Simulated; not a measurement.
**Al3Cu2: random packings**

The task, for Al3Cu2: throw the atoms together at random, relax, and see how far above the crystal the cells end.

Computed with an electronic-structure code (DFT PBE, scalar-relativistic, plane waves, PAW, unless a step's input says otherwise).

## 1. The starting structure

Symmetry: P-3m1, No. 164, trigonal system. The conventional cell has a = 4.092 Å, b = 4.092 Å, c = 4.993 Å, α = 90.00°, β = 90.00°, γ = 120.00°. Al (site symmetry -3m) is surrounded by 6 Cu at 2.49 Å. Around Al (site symmetry 3m) lie 5 Cu at 2.44 to 2.55 Å and 3 Al at 2.80 Å. Cu (site symmetry 3m) has 8 Al at 2.44 to 2.55 Å in its first shell of neighbours.

Structure file:

```xyz
5
Lattice="4.0920 0.0000 0.0000 -2.0460 3.5437 0.0000 0.0000 0.0000 4.9928" Properties=species:S:1:pos:R:3 pbc="T T T"
Al    0.0000    0.0000    0.0000
Al    0.0000    2.3625    1.7471
Al    2.0460    1.1812    3.2457
Cu    0.0000    2.3625    4.1915
Cu    2.0460    1.1812    0.8013
```

The structure comes from the Materials Project (structure only).

## 2. Quick check of gap, pressure and forces

The input, input.yaml:

```yaml
crystal:
  lattice:
    - [4.0919516368, 0.0, 0.0]
    - [-2.0459758184, 3.5437340685, 0.0]
    - [0.0, 0.0, 4.9927787]
  atoms:
    - { symbol: Al, position: [0.0, 0.0, 0.0] }
    - { symbol: Al, position: [0.33333333, 0.66666667, 0.34992535] }
    - { symbol: Al, position: [0.66666667, 0.33333333, 0.65007465] }
    - { symbol: Cu, position: [0.33333333, 0.66666667, 0.83951213] }
    - { symbol: Cu, position: [0.66666667, 0.33333333, 0.16048787] }
basis:
  ecutwfc: 420
kpoints:
  mp_grid: { grid: [6, 6, 4] }
hamiltonian:
  xc: pbe
scf:
  occupations: { method: gaussian, width: 0.1 }
output:
  forces: true
  stress: true
  eigenvalues: true
```

Launch:

```sh
dft run input.yaml --threads 2 --pin off --max-ram 5120MiB --backend cpu --events-out ev --progress --plain --runs-dir out
```

Log (excerpt; [...] marks lines left out):

```text
[...]
SCF converged after 8 iterations
Free energy (F): -14863.625783 eV
[...]
E sigma→0 (E₀):  -14863.620145 eV
Entropy (-TS):   -0.011277 eV (-2.255 meV/atom)
Fermi energy:    11.337359 eV
[...]
--- Forces (eV/Å), atoms counted from 1 ---
  atom   1  Al    -0.00000000    -0.00000000     0.00000000
  atom   2  Al     0.00000000    -0.00000000     0.03370920
  atom   3  Al     0.00000000     0.00000000    -0.03370920
  atom   4  Cu     0.00000000    -0.00000000     0.01405197
  atom   5  Cu     0.00000000     0.00000000    -0.01405197
[...]
--- Stress (GPa, compression-positive) ---
        3.353770       0.000000       0.000000
        0.000000       3.353770      -0.000000
        0.000000      -0.000000       4.745905
  P = ⅓ Tr σ = 3.8178 GPa (38.178 kbar)
--- Band table (eV; the first three rows and the last of 24) ---
[...]
```

It took 3.3 s on 2 threads of Intel Xeon at 2.50GHz (Skylake/Cascade Lake), shared host; peak memory 0.38 GiB.

The probe gives pressure 3.8 GPa, largest force 0.03 eV/Å, gap on this mesh none (metal). The gap decides the next run's mesh: 12×12×8 points.

## 3. The relaxation

input.yaml, as its differences from that of step 2:

```diff
@@ -14,3 +14,3 @@
 kpoints:
-  mp_grid: { grid: [6, 6, 4] }
+  mp_grid: { grid: [12, 12, 8] }
 hamiltonian:
@@ -23 +23,6 @@
   eigenvalues: true
+relax:
+  adjacent_minimum: "off"
+  f_tol: 0.01
+  max_steps: 80
+  cell: { stress_tol: 0.05 }
```

Launch:

```sh
dft run input.yaml --threads 2 --pin off --max-ram 5120MiB --backend cpu --events-out ev --progress --plain --runs-dir out
```

Log:

```text
Warning: RAYON_NUM_THREADS=2 ignored (pool sized by the plan → 2); use --threads N
Engine: dft, x86_64-unknown-linux-gnu
Pseudopotentials: kind: paw
Pseudopotential: Al, paw, valence charge 3, recommended cutoff 420 eV (normal), Al.paw
Pseudopotential: Cu, paw, valence charge 19, recommended cutoff 420 eV (normal), Cu.paw
Functional definition: PBE
  parameter kappa = 0.804
  parameter beta = 0.06672455060314922
  exchange = pbe_x(kappa = kappa, mu = beta*pi^2/3)
  correlation = pbe_c(beta = beta)
Crystal: 5 atoms, lattice volume = 72.399 Å³
Basis set: ecut = 420 eV, 1397 PW (Γ), exchange–correlation on 60×60×72 points (8 copies of the dense FFT grid, shifted against one another)
Bands: 29, of which v1, the nominal top of the filled ones, is band 24 counted from 1 (23 counted from 0)
Symmetry: 12 space group operations
Space group: P-3m1 (ITA 164), of the structure as read, at distance tolerance 4.2e-5 Å
k-points: 131 of 1152
Non-local potential: Al, projectors of the file, l = 0: 2, l = 1: 2, l = 2: 1
Non-local potential: Cu, projectors of the file, l = 0: 3, l = 1: 2, l = 2: 3, l = 3: 1
PAW form: soft (Blöchl's): semilocal exchange-correlation on the pseudo side does not see the compensation charge
PAW one-centre angular grid: Al, 110 points (default); XC on 64 Gauss nodes
PAW one-centre angular grid: Cu, 590 points (default); XC on 64 Gauss nodes
Initial density: superposition of atomic densities (neutral atoms: chi_scale 0, normalization atom), corrected by the library's trained network
Initial wavefunctions: pseudopotential atomic-orbital guess
Functional: x = pbe(κ = 0.804, μ = 0.2195149727645171), c = pbe(β = 0.06672455060314922)
SCF iter   1: F=—  HF=-14863.648446 eV  |F-HF|=—  |Δ(HF+E_count)|=         —  Δρ=2.44e-3  dr2=7.59e-3  ethr=1.77e-3  ⟨swp⟩=6.3  Hψ=16940  notcnv=0
preconditioner: auto → Kerker (q_TF=auto, 2.539 Å⁻¹)  [metal: Δε(μ)=0.019 eV  Ē_g=7.601 eV  σ=0.100 eV  W_gap=0.11  n_scr=22 (ndim 8)  ℏωp=24.3 eV  f_vac=0.001  D(μ)=1.35/eV (n_scr^D=8)]
SCF iter   2: F=—  HF=-14863.647645 eV  |F-HF|=—  |Δ(HF+E_count)|=   8.00e-4  Δρ=1.47e-3  dr2=3.69e-3  ethr=1.62e-5  ⟨swp⟩=1.8  Hψ=5144  notcnv=0
SCF iter   3: F=—  HF=-14863.646915 eV  |F-HF|=—  |Δ(HF+E_count)|=   7.30e-4  Δρ=5.96e-4  dr2=5.47e-4  ethr=7.85e-6  ⟨swp⟩=2.4  Hψ=5395  notcnv=0
SCF iter   4: F=—  HF=-14863.646830 eV  |F-HF|=—  |Δ(HF+E_count)|=   8.48e-5  Δρ=5.12e-4  dr2=1.47e-4  ethr=1.16e-6  ⟨swp⟩=2.0  Hψ=5240  notcnv=0  defer=1
SCF iter   5: F=—  HF=-14863.646827 eV  |F-HF|=—  |Δ(HF+E_count)|=   2.64e-6  Δρ=2.07e-4  dr2=1.97e-5  ethr=3.13e-7  ⟨swp⟩=2.0  Hψ=5461  notcnv=0
SCF iter   6: F=—  HF=-14863.646811 eV  |F-HF|=—  |Δ(HF+E_count)|=   1.64e-5  Δρ=8.85e-5  dr2=4.00e-6  ethr=4.18e-8  ⟨swp⟩=2.2  Hψ=5068  notcnv=0
SCF iter   7: F=—  HF=-14863.646812 eV  |F-HF|=—  |Δ(HF+E_count)|=   1.02e-6  Δρ=1.25e-5  dr2=1.37e-7  ethr=8.51e-9  ⟨swp⟩=2.2  Hψ=5252  notcnv=0
SCF iter   8: F=-14863.646812 eV  HF=-14863.646812 eV  |F-HF|=7.05e-9  |Δ(HF+E_count)|=   5.71e-8  Δρ=6.08e-6  dr2=2.22e-8  ethr=2.13e-10  ⟨swp⟩=7.4  Hψ=15416  notcnv=0
SCF 1 converged in 8 iterations: F = -14863.646812 eV  dr2 = 2.22e-8
relax step   1: F+E_penalty+E_count = -14863.64681192 eV  Δ(F+E_penalty+E_count) = +0.000e0 eV  max|allowed force component| = 7.784e-2 eV/Å  Δτ_max = 0.0000 Å  P = +3.792 GPa  Ω = 72.399 Å³  (8 SCF iters, dr2 threshold 1.00e-7 eV, accepted)
Crystal: 5 atoms, lattice volume = 74.012 Å³
Basis set: ecut = 420 eV, 1433 PW (Γ), exchange–correlation on 60×60×72 points (8 copies of the dense FFT grid, shifted against one another)
Initial density: handed on by an earlier stage of this run
Initial wavefunctions: those handed on with the density
iter 1 solved again at ethr=8.87e-5 eV; its pass at ethr=3.10e-3 eV (dr2=4.17e-2 eV) is discarded
SCF iter   1: F=—  HF=-14863.679058 eV  |F-HF|=—  |Δ(HF+E_count)|=         —  Δρ=8.63e-3  dr2=4.17e-2  ethr=8.87e-5  ⟨swp⟩=1.0  Hψ=18787  notcnv=0
preconditioner: auto → Kerker (q_TF=auto, 2.529 Å⁻¹)  [metal: Δε(μ)=0.022 eV  Ē_g=7.557 eV  σ=0.100 eV  W_gap=0.13  n_scr=22 (ndim 8)  ℏωp=24.0 eV  f_vac=0.000  D(μ)=1.55/eV (n_scr^D=8)]
SCF iter   2: F=—  HF=-14863.672821 eV  |F-HF|=—  |Δ(HF+E_count)|=   6.24e-3  Δρ=1.20e-3  dr2=1.11e-3  ethr=8.87e-5  ⟨swp⟩=2.0  Hψ=5432  notcnv=0
SCF iter   3: F=—  HF=-14863.671920 eV  |F-HF|=—  |Δ(HF+E_count)|=   9.01e-4  Δρ=1.20e-3  dr2=1.29e-3  ethr=2.36e-6  ⟨swp⟩=2.4  Hψ=6259  notcnv=0
SCF iter   4: F=—  HF=-14863.671691 eV  |F-HF|=—  |Δ(HF+E_count)|=   2.30e-4  Δρ=2.83e-4  dr2=2.92e-5  ethr=2.36e-6  ⟨swp⟩=2.0  Hψ=4984  notcnv=0
SCF iter   5: F=—  HF=-14863.671712 eV  |F-HF|=—  |Δ(HF+E_count)|=   2.09e-5  Δρ=3.97e-5  dr2=1.55e-6  ethr=6.22e-8  ⟨swp⟩=2.0  Hψ=6854  notcnv=0
SCF iter   6: F=-14863.671712 eV  HF=-14863.671712 eV  |F-HF|=1.42e-8  |Δ(HF+E_count)|=   3.37e-7  Δρ=1.37e-5  dr2=2.67e-7  ethr=1.06e-9  ⟨swp⟩=5.2  Hψ=15912  notcnv=0
SCF 2 converged in 6 iterations: F = -14863.671712 eV  dr2 = 2.67e-7
relax step   2: F+E_penalty+E_count = -14863.67171210 eV  Δ(F+E_penalty+E_count) = -2.490e-2 eV  max|allowed force component| = 4.010e-2 eV/Å  Δτ_max = 0.0025 Å  P = +1.272 GPa  Ω = 74.012 Å³  energy of the carried Pulay correction = -7.396e-4 eV  (6 SCF iters, dr2 threshold 5.00e-7 eV, accepted)
Crystal: 5 atoms, lattice volume = 74.850 Å³
iter 1 solved again at ethr=2.40e-5 eV; its pass at ethr=3.10e-3 eV (dr2=1.13e-2 eV) is discarded
SCF iter   1: F=—  HF=-14863.676992 eV  |F-HF|=—  |Δ(HF+E_count)|=         —  Δρ=4.44e-3  dr2=1.11e-2  ethr=2.40e-5  ⟨swp⟩=1.0  Hψ=16108  notcnv=0
preconditioner: auto → Kerker (q_TF=auto, 2.525 Å⁻¹)  [metal: Δε(μ)=0.013 eV  Ē_g=7.455 eV  σ=0.100 eV  W_gap=0.08  n_scr=22 (ndim 8)  ℏωp=23.9 eV  f_vac=0.000  D(μ)=1.60/eV (n_scr^D=8)]
SCF iter   2: F=—  HF=-14863.675311 eV  |F-HF|=—  |Δ(HF+E_count)|=   1.68e-3  Δρ=6.34e-4  dr2=3.39e-4  ethr=2.36e-5  ⟨swp⟩=2.0  Hψ=4846  notcnv=0
SCF iter   3: F=—  HF=-14863.675065 eV  |F-HF|=—  |Δ(HF+E_count)|=   2.45e-4  Δρ=6.18e-4  dr2=3.36e-4  ethr=7.21e-7  ⟨swp⟩=2.0  Hψ=5598  notcnv=0
SCF iter   4: F=—  HF=-14863.675007 eV  |F-HF|=—  |Δ(HF+E_count)|=   5.78e-5  Δρ=1.46e-4  dr2=8.15e-6  ethr=7.15e-7  ⟨swp⟩=2.2  Hψ=5061  notcnv=0
iter 5 did not close the SCF: its close was put off for the readings that it lacked (scf_convergence_deferred on its scf_iter line)
SCF iter   5: F=-14863.675019 eV  HF=-14863.675019 eV  |F-HF|=1.69e-8  |Δ(HF+E_count)|=   1.13e-5  Δρ=2.11e-5  dr2=4.35e-7  ethr=1.73e-8  ⟨swp⟩=2.0  Hψ=6857  notcnv=0
SCF iter   6: F=-14863.675019 eV  HF=-14863.675019 eV  |F-HF|=2.29e-9  |Δ(HF+E_count)|=   7.51e-8  Δρ=7.44e-6  dr2=8.55e-8  ethr=9.25e-10  ⟨swp⟩=2.2  Hψ=13293  notcnv=0
SCF 3 converged in 6 iterations: F = -14863.675019 eV  dr2 = 8.55e-8
relax step   3: F+E_penalty+E_count = -14863.67501887 eV  Δ(F+E_penalty+E_count) = -3.307e-3 eV  max|allowed force component| = 4.985e-3 eV/Å  Δτ_max = 0.0033 Å  P = +0.082 GPa  Ω = 74.850 Å³  energy of the carried Pulay correction = -1.118e-3 eV  (6 SCF iters, dr2 threshold 5.00e-7 eV, accepted)
Crystal: 5 atoms, lattice volume = 74.910 Å³
iter 1 solved again at ethr=1.38e-7 eV; its pass at ethr=3.10e-3 eV (dr2=6.50e-5 eV) is discarded
SCF iter   1: F=—  HF=-14863.675041 eV  |F-HF|=—  |Δ(HF+E_count)|=         —  Δρ=3.43e-4  dr2=6.50e-5  ethr=1.38e-7  ⟨swp⟩=1.8  Hψ=15924  notcnv=0
preconditioner: auto → Kerker (q_TF=auto, 2.524 Å⁻¹)  [metal: Δε(μ)=0.017 eV  Ē_g=7.419 eV  σ=0.100 eV  W_gap=0.09  n_scr=22 (ndim 8)  ℏωp=23.9 eV  f_vac=0.000  D(μ)=1.58/eV (n_scr^D=8)]
SCF iter   2: F=—  HF=-14863.675030 eV  |F-HF|=—  |Δ(HF+E_count)|=   1.15e-5  Δρ=7.54e-5  dr2=3.94e-6  ethr=1.38e-7  ⟨swp⟩=2.1  Hψ=4881  notcnv=0
SCF iter   3: F=—  HF=-14863.675019 eV  |F-HF|=—  |Δ(HF+E_count)|=   1.04e-5  Δρ=5.75e-5  dr2=2.53e-6  ethr=8.37e-9  ⟨swp⟩=2.1  Hψ=5557  notcnv=0
SCF iter   4: F=—  HF=-14863.675019 eV  |F-HF|=—  |Δ(HF+E_count)|=   4.33e-7  Δρ=1.26e-5  dr2=7.64e-8  ethr=5.39e-9  ⟨swp⟩=2.6  Hψ=5815  notcnv=0
iter 5 did not close the SCF: its close was put off for the readings that it lacked (scf_convergence_deferred on its scf_iter line)
SCF iter   5: F=-14863.675019 eV  HF=-14863.675019 eV  |F-HF|=1.13e-10  |Δ(HF+E_count)|=   6.70e-8  Δρ=2.45e-6  dr2=7.94e-9  ethr=1.62e-10  ⟨swp⟩=2.0  Hψ=5595  notcnv=0
SCF iter   6: F=-14863.675019 eV  HF=-14863.675019 eV  |F-HF|=1.64e-10  |Δ(HF+E_count)|=   2.42e-9  Δρ=9.32e-7  dr2=1.54e-9  ethr=1.69e-11  ⟨swp⟩=2.3  Hψ=12892  notcnv=0
SCF 4 converged in 6 iterations: F = -14863.675019 eV  dr2 = 1.54e-9
relax step   4: F+E_penalty+E_count = -14863.67501869 eV  Δ(F+E_penalty+E_count) = +1.740e-7 eV  max|allowed force component| = 3.502e-3 eV/Å  Δτ_max = 0.0007 Å  P = -0.001 GPa  Ω = 74.910 Å³  energy of the carried Pulay correction = -1.145e-3 eV  (6 SCF iters, dr2 threshold 2.40e-8 eV, accepted)
Initial wavefunctions: pseudopotential atomic-orbital guess (no wavefunctions were taken with the density)
iter 1 solved again at ethr=1.13e-7 eV; its pass at ethr=3.10e-3 eV (dr2=5.32e-5 eV) is discarded
SCF iter   1: F=—  HF=-14863.675421 eV  |F-HF|=—  |Δ(HF+E_count)|=         —  Δρ=5.03e-4  dr2=4.20e-6  ethr=1.13e-7  ⟨swp⟩=3.0  Hψ=26417  notcnv=0
preconditioner: auto → Kerker (q_TF=auto, 2.524 Å⁻¹)  [metal: Δε(μ)=0.017 eV  Ē_g=7.417 eV  σ=0.100 eV  W_gap=0.10  n_scr=22 (ndim 8)  ℏωp=23.9 eV  f_vac=0.000  D(μ)=1.58/eV (n_scr^D=8)]
SCF iter   2: F=—  HF=-14863.676025 eV  |F-HF|=—  |Δ(HF+E_count)|=   6.04e-4  Δρ=2.55e-4  dr2=1.11e-6  ethr=8.93e-9  ⟨swp⟩=2.0  Hψ=5459  notcnv=0
SCF iter   3: F=—  HF=-14863.676238 eV  |F-HF|=—  |Δ(HF+E_count)|=   2.13e-4  Δρ=1.96e-5  dr2=9.61e-8  ethr=2.35e-9  ⟨swp⟩=2.4  Hψ=5757  notcnv=0
SCF iter   4: F=—  HF=-14863.676238 eV  |F-HF|=—  |Δ(HF+E_count)|=   3.90e-7  Δρ=2.50e-6  dr2=4.98e-9  ethr=2.05e-10  ⟨swp⟩=2.1  Hψ=5862  notcnv=0
SCF iter   5: F=—  HF=-14863.676238 eV  |F-HF|=—  |Δ(HF+E_count)|=  5.06e-10  Δρ=7.78e-7  dr2=9.97e-10  ethr=1.06e-11  ⟨swp⟩=2.5  Hψ=5582  notcnv=0
SCF iter   6: F=—  HF=-14863.676238 eV  |F-HF|=—  |Δ(HF+E_count)|=  3.64e-12  Δρ=5.67e-7  dr2=4.15e-10  ethr=2.12e-12  ⟨swp⟩=2.1  Hψ=5607  notcnv=0
SCF iter   7: F=—  HF=-14863.676238 eV  |F-HF|=—  |Δ(HF+E_count)|=  1.82e-12  Δρ=2.02e-7  dr2=8.05e-11  ethr=1.00e-12  ⟨swp⟩=1.0  Hψ=3803  notcnv=0
SCF iter   8: F=-14863.676238 eV  HF=-14863.676238 eV  |F-HF|=1.82e-12  |Δ(HF+E_count)|=  3.64e-12  Δρ=6.44e-8  dr2=6.07e-12  ethr=1.00e-12  ⟨swp⟩=4.1  Hψ=12132  notcnv=0
SCF 5 converged in 8 iterations: F = -14863.676238 eV  dr2 = 6.07e-12
relax step   5: F+E_penalty+E_count = -14863.67623801 eV  Δ(F+E_penalty+E_count) = -1.219e-3 eV  max|allowed force component| = 3.546e-3 eV/Å  Δτ_max = 0.0000 Å  P = +0.012 GPa  Ω = 74.910 Å³  stress off target by 1.72e-2 GPa  SCF on the basis re-selected at this cell (its energy is not comparable with the rows above)  (8 SCF iters)
basis re-selected at this cell: Δ(F+E_penalty+E_count) = -1.219e-3 eV, ΔP = +0.013 GPa vs the last step (what re-selecting the basis moved, of the pressure what is left beyond the Pulay correction that the steps carried, after the strain that the cell walked since its last selection, with what the two solves' SCF thresholds leave and, on support functions, any second-order correction that the steps lacked; it is no measure of the basis error at this ecutwfc). This SCF's stress stands 1.72e-2 GPa from its target on what of the cell is left free (relax.cell.stress_tol is 5.00e-2 GPa) and its largest allowed force component is 3.55e-3 eV/Å (relax.f_tol is 1.00e-2 eV/Å): within both
SCF converged after 8 iterations
Free energy (F): -14863.676238 eV
Harris-Foulkes:  -14863.676238 eV  (|F-HF|=1.82e-12)
Internal energy: -14863.668342 eV  (E = F + TS)
E sigma→0 (E₀):  -14863.672290 eV
Entropy (-TS):   -0.007896 eV (-1.579 meV/atom)
Fermi energy:    10.881685 eV
--- Per-component energies (eV) ---
  E_band       = -946.213487
  E_kinetic    = 669.060992
  E_local      = -11702.995371  (includes V_loc(G=0)·N_el)
  E_nonlocal   = 799.147410
  E_hartree    = 5253.970973
  E_xc         = -300.229533
  E_vxc        = -320.665004  (∫ρ·V_xc dr)
  E_paw        = -4719.030190  (= ΣΔE_a)
  E_vpaw       = -898.704201  (= ΣTr[D̂ρ^β])
  E_aug_tail   = 0.000532  (compensation charges beyond the density's cutoff)
  E_ewald      = -4863.593155
  E_smearing   = -0.007896  (= −TS)
  E_closure    = -0.000000  (closes the sum)
  Σ components = -14863.676238   (vs F -14863.676238, Δ=0.00e0)
--- Forces (eV/Å), atoms counted from 1 ---
  atom   1  Al     0.00000000     0.00000000     0.00000000
  atom   2  Al     0.00000000    -0.00000000     0.00060844
  atom   3  Al    -0.00000000     0.00000000    -0.00060844
  atom   4  Cu    -0.00000000    -0.00000000     0.00354622
  atom   5  Cu     0.00000000     0.00000000    -0.00354622
  max |Σ_I F_I| component: 1.16e-18 eV/Å
--- Stress (GPa, compression-positive) ---
        0.017246       0.000000       0.000000
        0.000000       0.017246       0.000000
        0.000000       0.000000       0.000270
  P = ⅓ Tr σ = 0.0116 GPa (0.116 kbar)
--- Band table (eV; the first three rows and the last of 131) ---
  k-point 0: bands = ["-103.2900", "-103.2889", "-60.6540", "-60.6490", "-60.6429", "-60.6429", "-60.6372", "-60.6372", "-0.1441", "4.6360", "5.1240", "5.7405", "5.7405", "6.0926", "6.0926", "6.5513", "6.5513", "6.9255", "6.9255", "7.3554", "7.3793", "10.7258", "10.7258", "12.2179", "12.2179", "13.2323", "13.6388", "16.0898", "16.0997"]
  k-point 1: bands = ["-103.2900", "-103.2889", "-60.6540", "-60.6490", "-60.6429", "-60.6429", "-60.6372", "-60.6372", "-0.0570", "4.0450", "5.3763", "5.7273", "5.7273", "6.0846", "6.0846", "6.5724", "6.5724", "6.8918", "6.9254", "6.9254", "8.3551", "10.8249", "10.8249", "12.2680", "12.2680", "13.2516", "13.6919", "15.3025", "15.3025"]
  k-point 2: bands = ["-103.2900", "-103.2889", "-60.6540", "-60.6491", "-60.6428", "-60.6428", "-60.6372", "-60.6372", "0.1984", "3.1395", "5.5600", "5.6978", "5.6978", "6.0638", "6.0638", "6.6280", "6.6280", "6.7181", "6.9194", "6.9194", "9.7592", "11.1161", "11.1161", "12.4025", "12.4025", "13.3085", "13.8386", "14.2790", "14.2790"]
  k-point 130: bands = ["-103.2895", "-103.2895", "-60.6525", "-60.6525", "-60.6437", "-60.6392", "-60.6392", "-60.6365", "4.2201", "4.3755", "4.3755", "4.7371", "4.7371", "5.6223", "6.2751", "6.2751", "6.3075", "6.6383", "6.8939", "6.8939", "7.1749", "7.2242", "7.2242", "8.5469", "15.5141", "15.9185", "15.9185", "16.8235", "16.8235"]
--- Relaxed structure (4 steps of the walk, 4 accepted, 1 SCFs on fresh bases) ---
  F+E_penalty+E_count = -14863.67623801 eV   max|allowed force component| = 3.546e-3 eV/Å   (the final SCF, on the basis selected at the relaxed cell)
  cell:  # Å, volume = 74.9103 Å³
    - [4.142652333443129, 0.0, 6.63361348759871e-18]
    - [-2.0713261667215646, 3.5876421598086323, -3.316806743799355e-18]
    - [8.093977413413004e-18, 6.152338522639266e-34, 5.040272545317463]
  atoms:
    - { symbol: Al, position: [4.144613427394616e-36, 2.0153854867085892e-35, 1.7372324913748003e-20] }
    - { symbol: Al, position: [0.33333333333333326, 0.6666666666666665, 0.3511894949355384] }
    - { symbol: Al, position: [0.6666666666666666, 0.33333333333333326, 0.6488105050644618] }
    - { symbol: Cu, position: [0.33333333333333326, 0.6666666666666665, 0.8401750522553864] }
    - { symbol: Cu, position: [0.6666666666666666, 0.33333333333333326, 0.1598249477446137] }
```

Wall time 78 s (2 threads of Intel Xeon at 2.50GHz (Skylake/Cascade Lake), shared host); peak memory 0.54 GiB.

Relaxation path:

| step | energy from step 1 (eV/cell) | largest force component (eV/Å) | pressure (GPa) | volume (Å³) |
| --- | --- | --- | --- | --- |
| 1 | 0.0000 | 0.0778 | 3.79 | 72.40 |
| 2 | -0.0249 | 0.0401 | 1.27 | 74.01 |
| 3 | -0.0282 | 0.0050 | 0.08 | 74.85 |
| 4 | -0.0282 | 0.0035 | 0.00 | 74.91 |
| 5 | -0.0294 | 0.0035 | 0.01 | 74.91 |

Step 1 is the start. Step 5 repeats the geometry before it on a plane-wave basis chosen anew for that cell, so its energy need not be comparable with the rows above.

|  | before | after | change |
| --- | --- | --- | --- |
| a (Å) | 4.092 | 4.143 | +1.2 % |
| b (Å) | 4.092 | 4.143 | +1.2 % |
| c (Å) | 4.993 | 5.040 | +1.0 % |
| volume (Å³/atom) | 14.48 | 14.98 | +3.5 % |
| shortest distance (Å) | 2.444 | 2.465 | +0.8 % |
| space group (0.01 Å) | P-3m1 | P-3m1 | same |

Forces and stress were held to the start's 12 operations: a distortion of lower symmetry was not tested.

## 4. Next cell: atoms packed at random at 1.00 times the crystal's volume

9 Al, 6 Cu were thrown into a skewed cell at random, at 1.00 times a reference volume of the solid, and pushed apart as soft spheres.

The cell holds 9 Al, 6 Cu: a = 5.963 Å, b = 5.843 Å, c = 6.491 Å, α = 83.78°, β = 90.92°, γ = 88.72°.

## 5. Relaxing on a coarse mesh

Cell and atoms move without symmetry, on a coarse mesh with loose thresholds.

The input, input.yaml:

```yaml
crystal:
  lattice:
    - [5.962052, 0.067567, -0.052008]
    - [0.067567, 5.833422, 0.333905]
    - [-0.052008, 0.333905, 6.482139]
  atoms:
    - { symbol: Al, position: [0.7741746879, 0.2720468834, 0.1225752412] }
    - { symbol: Al, position: [0.6505004746, 0.9352771183, 0.4622598118] }
    - { symbol: Al, position: [0.4270184484, 0.1297566568, 0.0003536304] }
    - { symbol: Al, position: [0.4978720377, 0.3223570498, 0.3810585895] }
    - { symbol: Al, position: [0.1199578059, 0.4547007296, 0.7195528702] }
    - { symbol: Al, position: [0.3291549681, 0.0675839307, 0.6488217942] }
    - { symbol: Al, position: [0.5905213544, 0.4228393642, 0.7218525245] }
    - { symbol: Al, position: [0.0872770262, 0.9493454052, 0.125839019] }
    - { symbol: Al, position: [0.0039930623, 0.1470972984, 0.4245225455] }
    - { symbol: Cu, position: [0.398335875, 0.7225973714, 0.9119939079] }
    - { symbol: Cu, position: [0.8818182295, 0.1041675619, 0.795321234] }
    - { symbol: Cu, position: [0.8373398918, 0.6760091884, 0.9573994669] }
    - { symbol: Cu, position: [0.8622965144, 0.5694797185, 0.4011057015] }
    - { symbol: Cu, position: [0.282767406, 0.7316001618, 0.4379940452] }
    - { symbol: Cu, position: [0.166262884, 0.4186564803, 0.1401274441] }
  symmetry: { detect: false }
basis:
  ecutwfc: 420
kpoints:
  mp_grid: { grid: [2, 2, 2], shift: [0.5, 0.5, 0.5] }
hamiltonian:
  xc: pbe
scf:
  occupations: { method: gaussian, width: 0.1 }
  lower_state_search: "off"
output:
  forces: true
  stress: true
  eigenvalues: true
relax:
  adjacent_minimum: "off"
  f_tol: 0.04
  max_steps: 70
  cell: { stress_tol: 0.3 }
```

Launch:

```sh
dft run input.yaml --threads 2 --pin off --max-ram 5120MiB --backend cpu --events-out ev --progress --plain --runs-dir out
```

Log (excerpt; [...] marks lines left out):

```text
Warning: RAYON_NUM_THREADS=2 ignored (pool sized by the plan → 2); use --threads N
[...]
[... 4 set-up lines as earlier in the session ...]
[...]
Crystal: 15 atoms, lattice volume = 224.731 Å³
[...]
relax step  17: F+E_penalty+E_count = -44591.08634383 eV  Δ(F+E_penalty+E_count) = -3.400e-3 eV  max|allowed force component| = 5.193e-2 eV/Å  Δτ_max = 0.0248 Å  P = +0.037 GPa  Ω = 216.811 Å³  energy of the carried Pulay correction = +3.444e-3 eV  (6 SCF iters, dr2 threshold 6.71e-7 eV, accepted)
```

(Continued in part 2 of 4.)
